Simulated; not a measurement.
# W₃N₄ with one H guest: a guest moving over a lattice plane, part 2 of 4

A grid of calculations on W₃N₄ with one H guest (8 atoms in the cell), to see where the energy is lowest and how it rises around there.

DFT LDA, scalar-relativistic, plane waves, PAW.

## (7) Grid point (0/12, 1/12) of the map's two axes

Input file input.yaml:

```yaml
crystal:
  lattice:
    - [4.1569984136, 0.0, 0.0]
    - [0.0, 4.1569984136, 0.0]
    - [0.0, 0.0, 4.1569984136]
  atoms:
    - { symbol: W, position: [0.5, 0.5, 0.0] }
    - { symbol: W, position: [0.0, 0.5, 0.5] }
    - { symbol: W, position: [0.5, 0.0, 0.5] }
    - { symbol: "N", position: [0.5, 0.5, 0.5] }
    - { symbol: "N", position: [0.5, 0.0, 0.0] }
    - { symbol: "N", position: [0.0, 0.5, 0.0] }
    - { symbol: "N", position: [0.0, 0.0, 0.5] }
    - { symbol: H, position: [0.5000015331, 0.0833348664, 0.1666681997] }
basis:
  ecutwfc: 420
kpoints:
  mp_grid: { grid: [8, 8, 8] }
hamiltonian:
  xc: lda
  pseudopotentials: { kind: paw, paw: { folder: soft_1 } }
scf:
  occupations: { method: gaussian, width: 0.15 }
output:
  forces: true
  stress: true
  eigenvalues: true
  write_density: true
  write_potential: true
  elf: true
  volumetric_format: npy
```

Command:

```console
$ dft run input.yaml --threads 4 --pin off --max-ram 8192MiB --backend cpu --events-out ev --progress --plain --runs-dir out
```

The log of the run, cut to the lines that bear on the results:

```text
[...]
SCF converged after 9 iterations
Free energy (F): -31897.949385 eV
[...]
E sigma→0 (E₀):  -31897.925654 eV
Entropy (-TS):   -0.047463 eV (-5.933 meV/atom)
Fermi energy:    19.719624 eV
[...]
--- Forces (eV/Å), atoms counted from 1 ---
  atom   1  W      0.00000000     2.31013488    -0.99117737
  atom   2  W      0.00000000     0.05507509     0.10202819
  atom   3  W      0.00000000    -2.70261046     9.04579182
[...]
  atom   5  N      0.00000000   -12.31860772   -22.56666443
  atom   6  N      0.00000000    -0.00811429    -0.06158461
  atom   7  N      0.00000000    -0.04204288    -0.00000890
  atom   8  H      0.00000000    12.60849038    14.13313051
[...]
--- Stress (GPa, compression-positive) ---
       -1.284882       0.000000       0.000000
        0.000000      28.785157       9.052272
        0.000000       9.052272      71.719794
  P = ⅓ Tr σ = 33.0734 GPa (330.734 kbar)
--- Band table (eV; the first three rows and the last of 170) ---
[...]
```

It took 16 s on 4 threads of Arm Neoverse V2, shared host; peak memory 0.6 GiB.

## (8) The run at (9/12, 10/12) of the map's two axes

input.yaml: that of step 7 with these lines changed.

```diff
@@ -13,3 +13,3 @@
     - { symbol: "N", position: [0.0, 0.0, 0.5] }
-    - { symbol: H, position: [0.5000015331, 0.0833348664, 0.1666681997] }
+    - { symbol: H, position: [-0.9999984669, 0.8333348664, 0.9166681997] }
 basis:
```

Command:

```console
$ dft run input.yaml --threads 4 --pin off --max-ram 8192MiB --backend cpu --events-out ev --progress --plain --runs-dir out
```

The log of the run, cut to the lines that bear on the results:

```text
Warning: the atoms were moved onto the symmetric positions of the space group found under crystal.symmetry.tolerance 1.0e-5 (fractional; no operation is sought that the atoms, as they stand in a round, miss by more than twice it, and no atom is moved by as much as it), and the run uses [...]
Warning: <dir> the record states the generating functional pbe (its physics header spells it `PBE`), which answers neither for hamiltonian.xc's functional nor for the lda family's — results may be inconsistent (PPs are generated against a specific XC)
[...]
Warning: RAYON_NUM_THREADS=4 ignored (pool sized by the plan → 4); use --threads N
[...]
[... 1 set-up line as earlier in the session ...]
[...]
Fermi energy:    19.925656 eV
[...]
--- Forces (eV/Å), atoms counted from 1 ---
  atom   1  W      0.00000000    -0.62275909     0.23043340
  atom   2  W      0.00000000    -0.62370083    -0.61815868
  atom   3  W      0.00000000    -0.02983962    -0.25253988
  atom   4  N      0.00000000     0.01126860    -0.01820861
  atom   5  N      0.00000000     0.14786354     0.05364027
  atom   6  N      0.00000000     2.96960148    -0.04715689
  atom   7  N      0.00000000     0.28109052     0.39012958
  atom   8  H      0.00000000    -2.13340554     0.26193208
[...]
--- Stress (GPa, compression-positive) ---
       15.300709       0.000000       0.000000
        0.000000      -4.294110       1.209028
        0.000000       1.209027      10.954175
  P = ⅓ Tr σ = 7.3203 GPa (73.203 kbar)
--- Band table (eV; the first three rows and the last of 170) ---
[...]
```

It took 15 s on 4 threads of Arm Neoverse V2, shared host; peak memory 0.6 GiB.

## (9) Point (8/12, 11/12) of the map's two axes

input.yaml: that of step 8 with these lines changed.

```diff
@@ -13,3 +13,3 @@
     - { symbol: "N", position: [0.0, 0.0, 0.5] }
-    - { symbol: H, position: [-0.9999984669, 0.8333348664, 0.9166681997] }
+    - { symbol: H, position: [-0.9999984669, 0.7500015331, 1.0000015331] }
 basis:
```

Command:

```console
$ dft run input.yaml --threads 4 --pin off --max-ram 8192MiB --backend cpu --events-out ev --progress --plain --runs-dir out
```

The log of the run, cut to the lines that bear on the results:

```text
[...]
SCF converged after 9 iterations
Free energy (F): -31904.121293 eV
[...]
E sigma→0 (E₀):  -31904.093280 eV
Entropy (-TS):   -0.056027 eV (-7.003 meV/atom)
Fermi energy:    19.884334 eV
[...]
--- Forces (eV/Å), atoms counted from 1 ---
  atom   1  W     -0.00000000    -0.97332608     0.00000000
  atom   2  W      0.00000000    -0.97332608     0.00000000
  atom   3  W     -0.00000000    -0.09438557     0.00000000
[...]
  atom   5  N     -0.00000000     0.05796625     0.00000000
  atom   6  N      0.00000000     1.12301663     0.00000000
  atom   7  N      0.00000000     0.05796625     0.00000000
  atom   8  H      0.00000000     0.80032926     0.00000000
[...]
--- Stress (GPa, compression-positive) ---
       19.074896       0.000000       0.000000
        0.000000      -0.536547       0.000000
        0.000000       0.000000      19.074896
  P = ⅓ Tr σ = 12.5377 GPa (125.377 kbar)
--- Band table (eV; the first three rows and the last of 75) ---
[...]
```

Run time: 7 s. Hardware: 4 threads of Arm Neoverse V2, shared host; peak memory 0.44 GiB.

## (10) The run at (0/12, 7/12) of the map's two axes

input.yaml: that of step 9 with these lines changed.

```diff
@@ -13,3 +13,3 @@
     - { symbol: "N", position: [0.0, 0.0, 0.5] }
-    - { symbol: H, position: [-0.9999984669, 0.7500015331, 1.0000015331] }
+    - { symbol: H, position: [1.5331e-06, 0.0833348664, 0.6666681997] }
 basis:
@@ -27,5 +27 @@
   eigenvalues: true
-  write_density: true
-  write_potential: true
-  elf: true
-  volumetric_format: npy
```

Command:

```console
$ dft run input.yaml --threads 4 --pin off --max-ram 8192MiB --backend cpu --events-out ev --progress --plain --runs-dir out
```

The log of the run, cut to the lines that bear on the results:

```text
[...]
SCF converged after 9 iterations
Free energy (F): -31901.094537 eV
[...]
E sigma→0 (E₀):  -31901.066760 eV
Entropy (-TS):   -0.055553 eV (-6.944 meV/atom)
Fermi energy:    19.757975 eV
[...]
--- Forces (eV/Å), atoms counted from 1 ---
  atom   1  W      0.00000000     0.10514619    -0.04809000
  atom   2  W      0.00000000     2.03837801    -1.29881119
  atom   3  W      0.00000000    -0.48225137    -1.10133030
[...]
  atom   5  N      0.00000000    -0.06667972    -0.09372196
  atom   6  N      0.00000000     0.00495824    -0.08305862
  atom   7  N      0.00000000   -10.29329691   -20.84988939
  atom   8  H      0.00000000     8.59057106    23.49368090
[...]
--- Stress (GPa, compression-positive) ---
       19.797177       0.000000       0.000000
        0.000000      28.592750      12.851737
        0.000000      12.851739      32.466408
  P = ⅓ Tr σ = 26.9521 GPa (269.521 kbar)
--- Band table (eV; the first three rows and the last of 170) ---
[...]
```

Run time: 12 s. Hardware: 4 threads of Arm Neoverse V2, shared host; peak memory 0.59 GiB.

## (11) The run at (5/12, 6/12) of the map's two axes

input.yaml: that of step 10 with these lines changed.

```diff
@@ -13,3 +13,3 @@
     - { symbol: "N", position: [0.0, 0.0, 0.5] }
-    - { symbol: H, position: [1.5331e-06, 0.0833348664, 0.6666681997] }
+    - { symbol: H, position: [-0.3333318003, 0.5000015331, 0.5833348664] }
 basis:
```

Command:

```console
$ dft run input.yaml --threads 4 --pin off --max-ram 8192MiB --backend cpu --events-out ev --progress --plain --runs-dir out
```

The log of the run, cut to the lines that bear on the results:

```text
Warning: the atoms were moved onto the symmetric positions of the space group found under crystal.symmetry.tolerance 1.0e-5 (fractional; no operation is sought that the atoms, as they stand in a round, miss by more than twice it, and no atom is moved by as much as it), and the run uses [...]
Warning: <dir> the record states the generating functional pbe (its physics header spells it `PBE`), which answers neither for hamiltonian.xc's functional nor for the lda family's — results may be inconsistent (PPs are generated against a specific XC)
[...]
Warning: RAYON_NUM_THREADS=4 ignored (pool sized by the plan → 4); use --threads N
[...]
[... 1 set-up line as earlier in the session ...]
[...]
Fermi energy:    19.582501 eV
[...]
--- Forces (eV/Å), atoms counted from 1 ---
  atom   1  W     -0.90048934     0.00000000     2.13798026
  atom   2  W      8.10327393     0.00000000    -2.58285023
  atom   3  W     -0.78009585     0.00000000    -0.45313396
  atom   4  N    -22.17666658     0.00000000   -12.04296494
  atom   5  N      0.02361305     0.00000000     0.05304037
  atom   6  N      0.34049138     0.00000000     0.03845071
  atom   7  N      0.22870772     0.00000000    -0.00924910
  atom   8  H     15.16113384     0.00000000    12.85872622
[...]
--- Stress (GPa, compression-positive) ---
       70.865875       0.000000       8.917457
        0.000000      11.298816       0.000000
        8.917457       0.000000      25.229564
  P = ⅓ Tr σ = 35.7981 GPa (357.981 kbar)
--- Band table (eV; the first three rows and the last of 170) ---
[...]
```

Run time: 12 s. Hardware: 4 threads of Arm Neoverse V2, shared host; peak memory 0.59 GiB.

## (12) The run at (4/12, 7/12) of the map's two axes

input.yaml: that of step 11 with these lines changed.

```diff
@@ -13,3 +13,3 @@
     - { symbol: "N", position: [0.0, 0.0, 0.5] }
-    - { symbol: H, position: [-0.3333318003, 0.5000015331, 0.5833348664] }
+    - { symbol: H, position: [-0.3333318003, 0.4166681997, 0.6666681997] }
 basis:
@@ -27 +27,5 @@
   eigenvalues: true
+  write_density: true
+  write_potential: true
+  elf: true
+  volumetric_format: npy
```

Command:

```console
$ dft run input.yaml --threads 4 --pin off --max-ram 8192MiB --backend cpu --events-out ev --progress --plain --runs-dir out
```

The log of the run, cut to the lines that bear on the results:

```text
[...]
SCF converged after 9 iterations
Free energy (F): -31900.060883 eV
[...]
E sigma→0 (E₀):  -31900.040309 eV
Entropy (-TS):   -0.041147 eV (-5.143 meV/atom)
Fermi energy:    19.595135 eV
[...]
--- Forces (eV/Å), atoms counted from 1 ---
  atom   1  W     -1.71751570     0.99957123     3.45201776
  atom   2  W      3.45201776     0.99957123    -1.71751570
  atom   3  W     -0.56559780    -1.35437096    -0.56559780
[...]
  atom   5  N     -0.06642002    -0.05048316     0.26037121
  atom   6  N      0.61259651     0.21886985     0.61259651
  atom   7  N      0.26037121    -0.05048316    -0.06642002
  atom   8  H      1.92581855    -2.98470251     1.92581855
[...]
--- Stress (GPa, compression-positive) ---
       28.022821       0.327909      -2.126741
        0.327909      13.751828       0.327909
       -2.126741       0.327909      28.022821
  P = ⅓ Tr σ = 23.2658 GPa (232.658 kbar)
--- Band table (eV; the first three rows and the last of 150) ---
[...]
```

It took 14 s on 4 threads of Arm Neoverse V2, shared host; peak memory 0.57 GiB.

## (13) Changed: mp_grid.grid [6, 6, 6], scf.algorithm density_mixing, ecutwfc left out

input.yaml: that of step 12 with these lines changed.

```diff
@@ -14,6 +14,4 @@
     - { symbol: H, position: [-0.3333318003, 0.4166681997, 0.6666681997] }
-basis:
-  ecutwfc: 420
 kpoints:
-  mp_grid: { grid: [8, 8, 8] }
+  mp_grid: { grid: [6, 6, 6] }
 hamiltonian:
@@ -23,9 +21,6 @@
   occupations: { method: gaussian, width: 0.15 }
+  algorithm: density_mixing
 output:
   forces: true
+  eigenvalues: true
   stress: true
-  eigenvalues: true
-  write_density: true
-  write_potential: true
-  elf: true
-  volumetric_format: npy
```

Command:

```console
$ dft run input.yaml --threads 4 --pin off --max-ram 8192MiB --backend cpu --events-out ev --progress --plain --runs-dir out
```

The log of the run:

```text
Warning: <dir> the record states the generating functional pbe (its physics header spells it `PBE`), which answers neither for hamiltonian.xc's functional nor for the lda family's — results may be inconsistent (PPs are generated against a specific XC)
Warning: <dir> the record states the generating functional pbe (its physics header spells it `PBE`), which answers neither for hamiltonian.xc's functional nor for the lda family's — results may be inconsistent (PPs are generated against a specific XC)
Warning: <dir> the record states the generating functional pbe (its physics header spells it `PBE`), which answers neither for hamiltonian.xc's functional nor for the lda family's — results may be inconsistent (PPs are generated against a specific XC)
Warning: RAYON_NUM_THREADS=4 ignored (pool sized by the plan → 4); use --threads N
Engine: dft, aarch64-unknown-linux-gnu
[... 1 set-up line as earlier in the session ...]
Pseudopotential: W, paw, valence charge 14, recommended cutoff 420 eV (normal), <dir>
Pseudopotential: N, paw, valence charge 5, recommended cutoff 420 eV (normal), <dir>
Pseudopotential: H, paw, valence charge 1, recommended cutoff 420 eV (normal), <dir>
Functional definition: SPW92
  exchange = slater_x
  correlation = pw_c
Crystal: 8 atoms, lattice volume = 71.836 Å³
Basis set: ecut = 420 eV, 1365 PW (Γ)
Bands: 40, of which v1, the nominal top of the filled ones, is band 32 counted from 1 (31 counted from 0)
Symmetry: 2 space group operations
Space group: Cm (ITA 8), of the structure as read, at distance tolerance 4.2e-5 Å
k-points: 68 of 216 (time reversal used)
Non-local potential: W, projectors of the file, l = 0: 3, l = 1: 2, l = 2: 2, l = 3: 1
Non-local potential: N, projectors of the file, l = 0: 2, l = 1: 2, l = 2: 1
Non-local potential: H, projectors of the file, l = 0: 2, l = 1: 1
PAW form: soft (Blöchl's): semilocal exchange-correlation on the pseudo side does not see the compensation charge
PAW frozen core: W, regenerated for the run's functional, and the local potential with it (the file was generated under x = pbe(κ = 0.804, μ = 0.2195149727645171), c = pbe(β = 0.06672455060314922))
PAW frozen core: N, regenerated for the run's functional, and the local potential with it (the file was generated under x = pbe(κ = 0.804, μ = 0.2195149727645171), c = pbe(β = 0.06672455060314922))
PAW one-centre angular grid: W, 590 points (default); XC on 64 Gauss nodes
PAW one-centre angular grid: N, 110 points (default); XC on 64 Gauss nodes
PAW one-centre angular grid: H, 110 points (default); XC on 64 Gauss nodes
Initial density: superposition of atomic densities (chi_scale 0.1, normalization cell, long waves kept (reshape's long-wave potential 0.00 eV rms))
Initial wavefunctions: pseudopotential atomic-orbital guess
Functional: x = slater, c = lda
SCF iter   1: F=—  HF=-31903.196026 eV  |F-HF|=—  |Δ(HF+E_count)|=         —  Δρ=1.24e-1  dr2=1.24e1  ethr=3.10e-3  ⟨swp⟩=6.1  Hψ=11113  notcnv=0
preconditioner: auto → Kerker (q_TF=auto, 2.669 Å⁻¹)  [metal: Δε(μ)=0.009 eV  Ē_g=10.913 eV  σ=0.150 eV  W_gap=0.03  n_scr=26 (ndim 8)  ℏωp=27.4 eV  f_vac=0.000  D(μ)=3.11/eV (n_scr^D=26)]
SCF iter   2: F=—  HF=-31900.752147 eV  |F-HF|=—  |Δ(HF+E_count)|=    2.44e0  Δρ=5.76e-2  dr2=2.66e0  ethr=3.10e-3  ⟨swp⟩=2.2  Hψ=4991  notcnv=0  defer=124
SCF iter   3: F=—  HF=-31900.054977 eV  |F-HF|=—  |Δ(HF+E_count)|=   6.97e-1  Δρ=1.19e-2  dr2=7.80e-2  ethr=3.10e-3  ⟨swp⟩=2.1  Hψ=4470  notcnv=0  defer=124
SCF iter   4: F=—  HF=-31900.035170 eV  |F-HF|=—  |Δ(HF+E_count)|=   1.98e-2  Δρ=2.66e-3  dr2=9.69e-3  ethr=1.24e-4  ⟨swp⟩=2.6  Hψ=4600  notcnv=0  defer=122
SCF iter   5: F=—  HF=-31900.033457 eV  |F-HF|=—  |Δ(HF+E_count)|=   1.71e-3  Δρ=1.17e-3  dr2=2.14e-3  ethr=1.54e-5  ⟨swp⟩=2.0  Hψ=3690  notcnv=0  defer=122
SCF iter   6: F=—  HF=-31900.033186 eV  |F-HF|=—  |Δ(HF+E_count)|=   2.71e-4  Δρ=3.48e-4  dr2=1.47e-4  ethr=3.40e-6  ⟨swp⟩=2.0  Hψ=3481  notcnv=0  defer=122
SCF iter   7: F=—  HF=-31900.033167 eV  |F-HF|=—  |Δ(HF+E_count)|=   1.92e-5  Δρ=6.34e-5  dr2=3.82e-6  ethr=2.33e-7  ⟨swp⟩=2.0  Hψ=3827  notcnv=0  defer=122
SCF iter   8: F=—  HF=-31900.033163 eV  |F-HF|=—  |Δ(HF+E_count)|=   3.24e-6  Δρ=1.57e-5  dr2=1.70e-7  ethr=6.06e-9  ⟨swp⟩=2.0  Hψ=3809  notcnv=0  defer=122
SCF iter   9: F=-31900.033163 eV  HF=-31900.033163 eV  |F-HF|=3.61e-9  |Δ(HF+E_count)|=   2.47e-8  Δρ=2.23e-6  dr2=5.19e-9  ethr=1.59e-10  ⟨swp⟩=11.9  Hψ=11707  notcnv=0
SCF 1 converged in 9 iterations: F = -31900.033163 eV  dr2 = 5.19e-9
SCF converged after 9 iterations
Free energy (F): -31900.033163 eV
Harris-Foulkes:  -31900.033163 eV  (|F-HF|=3.61e-9)
Internal energy: -31899.990125 eV  (E = F + TS)
E sigma→0 (E₀):  -31900.011644 eV
Entropy (-TS):   -0.043038 eV (-5.380 meV/atom)
Fermi energy:    19.576338 eV
--- Per-component energies (eV) ---
  E_band       = -252.008829
  E_kinetic    = 1822.130139
  E_local      = -2719.872089  (includes V_loc(G=0)·N_el)
  E_nonlocal   = 89.103697
  E_hartree    = 1079.699804
  E_xc         = -1048.024108
  E_vxc        = -1013.857948  (∫ρ·V_xc dr)
  E_paw        = -25451.153477  (= ΣΔE_a)
  E_vpaw       = -588.914715  (= ΣTr[D̂ρ^β])
  E_aug_tail   = 0.003052  (compensation charges beyond the density's cutoff)
  E_ewald      = -5673.047069
  E_core_change = 1.169924  (= ΣΔE_core)
  E_smearing   = -0.043038  (= −TS)
  E_closure    = -0.000000  (closes the sum)
  Σ components = -31900.033163   (vs F -31900.033163, Δ=0.00e0)
--- Forces (eV/Å), atoms counted from 1 ---
  atom   1  W     -1.73663284     0.97517395     3.51014758
  atom   2  W      3.51014758     0.97517395    -1.73663284
  atom   3  W     -0.61160983    -1.34747018    -0.61160983
  atom   4  N     -3.87903075     2.21982234    -3.87903075
  atom   5  N     -0.07375224    -0.05805680     0.24971629
  atom   6  N      0.60474540     0.23995006     0.60474540
  atom   7  N      0.24971629    -0.05805680    -0.07375224
  atom   8  H      1.93639338    -2.94652277     1.93639338
  max |Σ_I F_I| component: 2.30e-5 eV/Å
--- Stress (GPa, compression-positive) ---
       28.121705       0.139405      -2.142259
        0.139405      14.122072       0.139405
       -2.142259       0.139405      28.121705
  P = ⅓ Tr σ = 23.4552 GPa (234.552 kbar)
--- Band table (eV; the first three rows and the last of 68) ---
  k-point 0: bands = ["-55.9821", "-55.9027", "-55.8768", "-20.9771", "-20.7684", "-20.7381", "-20.1312", "-20.1183", "-20.0971", "-20.0596", "-20.0005", "-19.9767", "-2.5024", "2.2447", "3.4618", "3.4626", "8.7339", "12.3445", "12.4558", "13.3032", "13.6650", "13.7819", "14.7481", "15.0644", "15.0670", "16.1671", "16.1895", "16.2328", "17.4684", "17.4955", "17.4957", "18.5879", "18.6533", "18.7409", "18.9109", "19.0042", "21.1012", "22.1520", "22.2955", "22.3774"]
  k-point 1: bands = ["-55.9781", "-55.9030", "-55.8805", "-20.9503", "-20.7486", "-20.7180", "-20.1405", "-20.1248", "-20.1102", "-20.0836", "-20.0230", "-19.9963", "-2.2932", "2.4289", "3.4730", "3.6856", "8.3881", "11.8951", "12.1605", "13.1533", "13.4677", "13.7757", "13.9026", "14.9478", "15.2699", "15.5337", "16.3430", "16.4587", "16.8017", "16.8218", "16.8424", "18.4773", "19.0039", "19.6206", "19.6525", "20.3713", "21.7111", "21.9017", "22.1050", "22.3425"]
  k-point 2: bands = ["-55.9689", "-55.9043", "-55.8884", "-20.8868", "-20.7043", "-20.6736", "-20.2052", "-20.1440", "-20.1309", "-20.1221", "-20.0650", "-20.0200", "-1.8294", "2.8271", "3.4984", "4.2000", "7.6274", "11.0475", "11.8409", "12.2380", "12.9732", "13.1188", "13.2095", "13.9150", "15.6099", "15.7338", "16.1286", "16.1648", "16.3394", "17.3395", "17.7536", "18.0385", "19.1439", "20.5511", "20.7393", "21.2199", "21.4266", "21.8258", "22.1200", "22.3479"]
  k-point 67: bands = ["-55.9497", "-55.9074", "-55.9035", "-21.4152", "-20.5127", "-20.4993", "-20.4918", "-20.2960", "-20.2425", "-19.8617", "-19.8557", "-19.8421", "0.0004", "5.1772", "5.2086", "5.2177", "5.8242", "7.9785", "8.0388", "10.7243", "11.3422", "11.5155", "11.5716", "11.6087", "11.6204", "11.6723", "16.7351", "16.7437", "20.1338", "20.4561", "20.6823", "20.8402", "21.0426", "21.0873", "22.2657", "22.3364", "22.3513", "23.2602", "25.0259", "25.2800"]
```

Wall time 4.8 s (4 threads of Arm Neoverse V2, shared host); peak memory 0.41 GiB.

```tsv
run	ending	energy change	pressure (GPa)	gap (eV)	force (eV/Å)	cycles	time
step 12	converged	0	23.3	0.00	5.95	9	14 s
variant	converged	+3.5 meV/atom	23.5	0.00	5.92	9	4.8 s
```

Changing the k-point mesh and solver moves the energy by +3.5 meV/atom, and the largest force goes from 5.95 to 5.92 eV/Å. The energy is not variational in the mesh, so the sign tells nothing. Mixing and thresholds change the path, not the converged energy, so the shift is the mesh's. These settings are too coarse to quote as the system's properties.

## (14) All points together

16 points were computed, 67 more follow by symmetry, and 61 have no value (skipped by design, atoms too close, or no result). Energies in eV, from the lowest computed point:

| place of H8 along a2 ↓, place of H8 along a1 → | 0/12 | 1/12 | 2/12 | 3/12 | 4/12 | 5/12 | 6/12 | 7/12 | 8/12 | 9/12 | 10/12 | 11/12 |
| --- | --- | --- | --- | --- | --- | --- | --- | --- | --- | --- | --- | --- |
| 11/12 | 3.0 | 5.7 | – | – | – | – | 5.7 | 3.0 | 0.0 | 0.8 | 0.8 | 0.0 |
| 10/12 | 0.3 | 1.5 | – | – | – | – | – | 1.5 | 0.3 | 0.8 | 1.2 | 0.8 |
| 9/12 | 0.9 | 1.0 | 2.4 | – | – | – | – | 2.4 | 1.0 | 0.9 | 0.8 | 0.8 |
| 8/12 | 0.3 | 1.0 | 1.5 | 3.1 | – | – | – | 3.1 | 1.5 | 1.0 | 0.3 | 0.0 |
| 7/12 | 3.0 | 1.5 | 2.4 | 3.1 | 4.1 | 7.6 | 7.6 | 4.1 | 3.1 | 2.4 | 1.5 | 3.0 |
| 6/12 | – | 5.7 | – | – | – | 7.6 | – | 7.6 | – | – | – | 5.7 |
| 5/12 | 6.2 | 6.2 | – | – | – | – | 7.6 | 7.6 | – | – | – | – |
| 4/12 | – | 2.7 | – | – | – | – | – | 4.1 | – | – | – | – |
| 3/12 | – | 2.4 | 2.4 | – | – | – | – | 3.1 | 3.1 | – | – | – |
| 2/12 | – | 2.4 | 1.5 | 2.4 | – | – | – | 2.4 | 1.5 | 2.4 | – | – |
| 1/12 | 6.2 | 2.7 | 2.4 | 2.4 | 2.7 | 6.2 | 5.7 | 1.5 | 1.0 | 1.0 | 1.5 | 5.7 |
| 0/12 | – | 6.2 | – | – | – | 6.2 | – | 3.0 | 0.3 | 0.9 | 0.3 | 3.0 |

(Continued in part 3 of 4.)
